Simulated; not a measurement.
# Sr: a listed cell, distorted in several ways, part 2 of 2

A set of self-consistent runs on Sr under further strains and shifts, swapped elements, other functionals, to map its energy surface near the listed cell.

DFT PBEsol, scalar-relativistic, plane waves, PAW.

## (6) A change within the space group

The COD cell was measured well above room temperature, so it is larger than a cold one.

The change: strain xx, yy, zz, yz, xz, xy = +4.8, +4.8, +4.8, +0.0, +0.0, +0.0 %.

Input file input.yaml:

```yaml
crystal:
  lattice:
    - [-2.5403815, 2.5403815, 2.5403815]
    - [2.5403815, -2.5403815, 2.5403815]
    - [2.5403815, 2.5403815, -2.5403815]
  atoms:
    - { symbol: Sr, position: [0.0, 0.0, 0.0] }
basis:
  ecutwfc: 420
kpoints:
  mp_grid: { grid: [12, 12, 12] }
hamiltonian:
  xc: pbesol
scf:
  occupations: { method: gaussian, width: 0.1 }
output:
  forces: true
  stress: true
  eigenvalues: true
```

Command:

```console
dft run input.yaml --threads 1 --pin off --max-ram 1331MiB --backend cpu --events-out ev --progress --plain --runs-dir out
```

Output, cut to the lines that bear on the results:

```text
Warning: RAYON_NUM_THREADS=1 ignored (pool sized by the plan → 1); use --threads N
[...]
Pseudopotentials: kind: paw
Pseudopotential: Sr, paw, valence charge 10, recommended cutoff 420 eV (normal), Sr.paw
Functional definition: PBEsol
[...]
Crystal: 1 atoms, lattice volume = 65.578 Å³
Basis set: ecut = 420 eV, 1289 PW (Γ), exchange–correlation on 60×60×60 points (8 copies of the dense FFT grid, shifted against one another)
Bands: 9, of which v1, the nominal top of the filled ones, is band 5 counted from 1 (4 counted from 0)
Symmetry: 48 space group operations
Space group: Im-3m (ITA 229), of the structure as read, at distance tolerance 4.0e-5 Å
k-points: 72 of 1728
[...]
SCF iter   1: F=—  HF=-3492.101594 eV  |F-HF|=—  |Δ(HF+E_count)|=         —  Δρ=1.16e-3  dr2=3.43e-4  ethr=1.77e-3  ⟨swp⟩=7.0  Hψ=5716  notcnv=0
[...]
SCF iter   6: F=-3492.102372 eV  HF=-3492.102372 eV  |F-HF|=2.54e-9  |Δ(HF+E_count)|=   1.82e-9  Δρ=4.85e-6  dr2=7.63e-9  ethr=3.92e-10  ⟨swp⟩=4.1  Hψ=3263  notcnv=0
[...]
SCF converged after 6 iterations
Free energy (F): -3492.102372 eV
[...]
E sigma→0 (E₀):  -3492.097706 eV
Entropy (-TS):   -0.009333 eV (-9.333 meV/atom)
Fermi energy:    3.905882 eV
[...]
--- Forces (eV/Å), atoms counted from 1 ---
  atom   1  Sr     0.00000000    -0.00000000     0.00000000
[...]
--- Stress (GPa, compression-positive) ---
       -1.984870      -0.000000       0.000000
        0.000000      -1.984870       0.000000
       -0.000000      -0.000000      -1.984870
  P = ⅓ Tr σ = -1.9849 GPa (-19.849 kbar)
--- Band table (eV; the first three rows and the last of 72) ---
  k-point 0: bands = ["-33.0192", "-14.9357", "-14.9357", "-14.9357", "0.4944", "6.0219", "6.0219", "6.0219", "7.1647"]
[...]
```

Wall time 4.6 s (1 thread of an x86-64 CPU, shared host); peak memory 0.34 GiB.

## (7) Substitution of an element, cell strained: Sr → Be, first probe

What differs from the listed cell: Be takes all sites of Sr, and lengths are scaled by 0.695 as a first guess of the size; strain xx, yy, zz, yz, xz, xy = +1.6, +1.6, +1.6, +0.0, +0.0, +0.0 %.

Input file input.yaml:

```yaml
crystal:
  lattice:
    - [-1.7124623246, 1.7124623246, 1.7124623246]
    - [1.7124623246, -1.7124623246, 1.7124623246]
    - [1.7124623246, 1.7124623246, -1.7124623246]
  atoms:
    - { symbol: Be, position: [0.0, 0.0, 0.0] }
basis:
  ecutwfc: 420
kpoints:
  mp_grid: { grid: [8, 8, 8] }
hamiltonian:
  xc: pbesol
scf:
  occupations: { method: gaussian, width: 0.1 }
output:
  forces: true
  stress: true
  eigenvalues: true
```

Command:

```console
dft run input.yaml --threads 1 --pin off --max-ram 1331MiB --backend cpu --events-out ev --progress --plain --runs-dir out
```

Output, cut to the lines that bear on the results:

```text
[...]
SCF converged after 6 iterations
Free energy (F): -88.550219 eV
[...]
E sigma→0 (E₀):  -88.549482 eV
Entropy (-TS):   -0.001473 eV (-1.473 meV/atom)
Fermi energy:    1.539453 eV
[...]
--- Forces (eV/Å), atoms counted from 1 ---
  atom   1  Be     0.00000000    -0.00000000     0.00000000
[...]
--- Stress (GPa, compression-positive) ---
      -21.929258       0.000000       0.000000
        0.000000     -21.929258       0.000000
        0.000000       0.000000     -21.929258
  P = ⅓ Tr σ = -21.9293 GPa (-219.293 kbar)
--- Band table (eV; the first three rows and the last of 29) ---
  k-point 0: bands = ["-5.0604", "10.9453", "10.9453", "10.9453", "19.4385"]
[...]
```

Wall time 1 s (1 thread of an x86-64 CPU, shared host); peak memory 0.26 GiB.

## (8) Substitution of an element, cell strained: Sr → Be

input.yaml, as its differences from that of step 7:

```diff
@@ -10,3 +10,3 @@
 kpoints:
-  mp_grid: { grid: [8, 8, 8] }
+  mp_grid: { grid: [18, 18, 18] }
 hamiltonian:
```

Command:

```console
dft run input.yaml --threads 1 --pin off --max-ram 1331MiB --backend cpu --events-out ev --progress --plain --runs-dir out
```

Output, cut to the lines that bear on the results:

```text
Warning: RAYON_NUM_THREADS=1 ignored (pool sized by the plan → 1); use --threads N
[...]
[... 1 set-up line as earlier in the session ...]
Pseudopotential: Be, paw, valence charge 2, recommended cutoff 420 eV (normal), Be.paw
[... 1 set-up line as earlier in the session ...]
[...]
Crystal: 1 atoms, lattice volume = 20.087 Å³
Basis set: ecut = 420 eV, 381 PW (Γ), exchange–correlation on 40×40×40 points (8 copies of the dense FFT grid, shifted against one another)
Bands: 5, of which v1, the nominal top of the filled ones, is band 1 counted from 1 (0 counted from 0)
[... 1 set-up line as earlier in the session ...]
Space group: Im-3m (ITA 229), of the structure as read, at distance tolerance 2.7e-5 Å
k-points: 195 of 5832
[...]
SCF iter   1: F=—  HF=-88.549968 eV  |F-HF|=—  |Δ(HF+E_count)|=         —  Δρ=1.22e-3  dr2=3.37e-4  ethr=1.77e-3  ⟨swp⟩=5.0  Hψ=9500  notcnv=0
[...]
SCF iter   6: F=-88.549815 eV  HF=-88.549815 eV  |F-HF|=2.84e-14  |Δ(HF+E_count)|=  6.25e-12  Δρ=7.94e-9  dr2=1.29e-14  ethr=1.00e-12  ⟨swp⟩=1.0  Hψ=2500  notcnv=0
[...]
SCF converged after 6 iterations
Free energy (F): -88.549815 eV
[...]
E sigma→0 (E₀):  -88.548551 eV
Entropy (-TS):   -0.002528 eV (-2.528 meV/atom)
Fermi energy:    1.649929 eV
[...]
--- Forces (eV/Å), atoms counted from 1 ---
  atom   1  Be     0.00000000    -0.00000000     0.00000000
[...]
--- Stress (GPa, compression-positive) ---
      -21.370908       0.000000       0.000000
       -0.000000     -21.370908      -0.000000
        0.000000      -0.000000     -21.370908
  P = ⅓ Tr σ = -21.3709 GPa (-213.709 kbar)
--- Band table (eV; the first three rows and the last of 195) ---
  k-point 0: bands = ["-5.0599", "10.9478", "10.9478", "10.9478", "19.4388"]
[...]
```

It took 2.9 s on 1 thread of an x86-64 CPU, shared host; peak memory 0.3 GiB.

## (9) A change within a subgroup

What differs from the listed cell: strain xx, yy, zz, yz, xz, xy = -0.9, -0.9, -0.9, -1.0, -1.0, +1.0 %.

Input file input.yaml:

```yaml
crystal:
  lattice:
    - [-2.40290825, 2.35440825, 2.40290825]
    - [2.35440825, -2.40290825, 2.40290825]
    - [2.45140825, 2.45140825, -2.45140825]
  atoms:
    - { symbol: Sr, position: [0.0, 0.0, 0.0] }
basis:
  ecutwfc: 420
kpoints:
  mp_grid: { grid: [12, 12, 12] }
hamiltonian:
  xc: pbesol
scf:
  occupations: { method: gaussian, width: 0.1 }
output:
  forces: true
  stress: true
  eigenvalues: true
```

Command:

```console
dft run input.yaml --threads 1 --pin off --max-ram 1331MiB --backend cpu --events-out ev --progress --plain --runs-dir out
```

Output, cut to the lines that bear on the results:

```text
Warning: RAYON_NUM_THREADS=1 ignored (pool sized by the plan → 1); use --threads N
[...]
[... 3 set-up lines as earlier in the session ...]
[...]
Crystal: 1 atoms, lattice volume = 55.480 Å³
Basis set: ecut = 420 eV, 1079 PW (Γ), exchange–correlation on 60×60×60 points (8 copies of the dense FFT grid, shifted against one another)
Bands: 9, of which v1, the nominal top of the filled ones, is band 5 counted from 1 (4 counted from 0)
Symmetry: 12 space group operations
Space group: R-3m (ITA 166), of the structure as read, at distance tolerance 3.8e-5 Å
k-points: 189 of 1728
[...]
SCF iter   1: F=—  HF=-3492.196161 eV  |F-HF|=—  |Δ(HF+E_count)|=         —  Δρ=1.34e-3  dr2=5.21e-4  ethr=1.77e-3  ⟨swp⟩=6.6  Hψ=14849  notcnv=0
[...]
SCF iter   6: F=-3492.196738 eV  HF=-3492.196738 eV  |F-HF|=2.41e-11  |Δ(HF+E_count)|=   5.57e-9  Δρ=1.14e-6  dr2=4.71e-10  ethr=3.32e-10  ⟨swp⟩=4.1  Hψ=9113  notcnv=0
[...]
SCF converged after 6 iterations
Free energy (F): -3492.196738 eV
[...]
E sigma→0 (E₀):  -3492.193531 eV
Entropy (-TS):   -0.006414 eV (-6.414 meV/atom)
Fermi energy:    4.943598 eV
[...]
--- Forces (eV/Å), atoms counted from 1 ---
  atom   1  Sr     0.00000000     0.00000000     0.00000000
[...]
--- Stress (GPa, compression-positive) ---
       -0.916243      -0.226402       0.226402
       -0.226402      -0.916243       0.226402
        0.226402       0.226402      -0.916243
  P = ⅓ Tr σ = -0.9162 GPa (-9.162 kbar)
--- Band table (eV; the first three rows and the last of 189) ---
  k-point 0: bands = ["-31.6123", "-13.5156", "-13.5104", "-13.5104", "1.2852", "7.1996", "7.1996", "7.4201", "8.6210"]
[...]
```

Wall time 9.7 s (1 thread of an x86-64 CPU, shared host); peak memory 0.39 GiB.

## (10) Another functional, on a distorted cell: PBE

What differs from the listed cell: strain xx, yy, zz, yz, xz, xy = -1.5, -1.5, -1.5, +0.0, +0.0, +0.0 %.

Input file input.yaml:

```yaml
crystal:
  lattice:
    - [-2.38869775, 2.38869775, 2.38869775]
    - [2.38869775, -2.38869775, 2.38869775]
    - [2.38869775, 2.38869775, -2.38869775]
  atoms:
    - { symbol: Sr, position: [0.0, 0.0, 0.0] }
basis:
  ecutwfc: 420
kpoints:
  mp_grid: { grid: [12, 12, 12] }
hamiltonian:
  xc: pbe
scf:
  occupations: { method: gaussian, width: 0.1 }
output:
  forces: true
  stress: true
  eigenvalues: true
```

Command:

```console
dft run input.yaml --threads 1 --pin off --max-ram 1331MiB --backend cpu --events-out ev --progress --plain --runs-dir out
```

Output, cut to the lines that bear on the results:

```text
Warning: RAYON_NUM_THREADS=1 ignored (pool sized by the plan → 1); use --threads N
[...]
[... 3 set-up lines as earlier in the session ...]
[...]
Crystal: 1 atoms, lattice volume = 54.518 Å³
Basis set: ecut = 420 eV, 1055 PW (Γ), exchange–correlation on 60×60×60 points (8 copies of the dense FFT grid, shifted against one another)
Bands: 9, of which v1, the nominal top of the filled ones, is band 5 counted from 1 (4 counted from 0)
[... 1 set-up line as earlier in the session ...]
Space group: Im-3m (ITA 229), of the structure as read, at distance tolerance 3.8e-5 Å
k-points: 72 of 1728
[...]
SCF iter   1: F=—  HF=-3544.216262 eV  |F-HF|=—  |Δ(HF+E_count)|=         —  Δρ=9.42e-4  dr2=3.56e-4  ethr=1.77e-3  ⟨swp⟩=6.7  Hψ=5655  notcnv=0
[...]
SCF iter   6: F=-3544.216940 eV  HF=-3544.216940 eV  |F-HF|=4.92e-10  |Δ(HF+E_count)|=   6.22e-9  Δρ=2.25e-6  dr2=3.18e-9  ethr=5.60e-10  ⟨swp⟩=4.0  Hψ=3508  notcnv=0
[...]
SCF converged after 6 iterations
Free energy (F): -3544.216940 eV
[...]
E sigma→0 (E₀):  -3544.213782 eV
Entropy (-TS):   -0.006316 eV (-6.316 meV/atom)
Fermi energy:    5.148378 eV
[...]
--- Forces (eV/Å), atoms counted from 1 ---
  atom   1  Sr     0.00000000    -0.00000000    -0.00000000
[...]
--- Stress (GPa, compression-positive) ---
       -0.149460      -0.000000      -0.000000
       -0.000000      -0.149460       0.000000
        0.000000      -0.000000      -0.149460
  P = ⅓ Tr σ = -0.1495 GPa (-1.495 kbar)
--- Band table (eV; the first three rows and the last of 72) ---
  k-point 0: bands = ["-31.4327", "-13.3190", "-13.3190", "-13.3190", "1.4794", "7.5279", "7.5279", "7.5279", "8.8586"]
[...]
```

It took 3.9 s on 1 thread of an x86-64 CPU, shared host; peak memory 0.33 GiB.

## (11) All points side by side

What follows sums up all 2 parts.

| step | case | energy (meV/atom) | pressure (GPa) | largest force (eV/Å) | gap on the mesh (eV) |
| --- | --- | --- | --- | --- | --- |
| 2 | another functional, on a distorted cell: r2SCAN | n/a | -1.3 | 0.00 | 0.00 |
| 4 | substitution of an element, cell strained: Sr → Mg | n/a | -6.1 | 0.00 | 0.00 |
| 5 | functional and cell changed: PBE | n/a | -1.5 | 0.00 | 0.00 |
| 6 | a change within the space group | +0.0 | -2.0 | 0.00 | 0.00 |
| 8 | substitution of an element, cell strained: Sr → Be | n/a | -21.4 | 0.00 | 0.00 |
| 9 | a change within a subgroup | -95.8 | -0.9 | 0.00 | 0.00 |
| 10 | another functional, on a distorted cell: PBE | n/a | -0.1 | 0.00 | 0.00 |

Energies are counted from step 6, with the smearing taken to zero. Other atoms or functionals have another zero of energy (n/a). A gap of 0.00 means none on the mesh at this level.

What this shows: The distorted cells of the listed formula and level show no gap on the mesh.
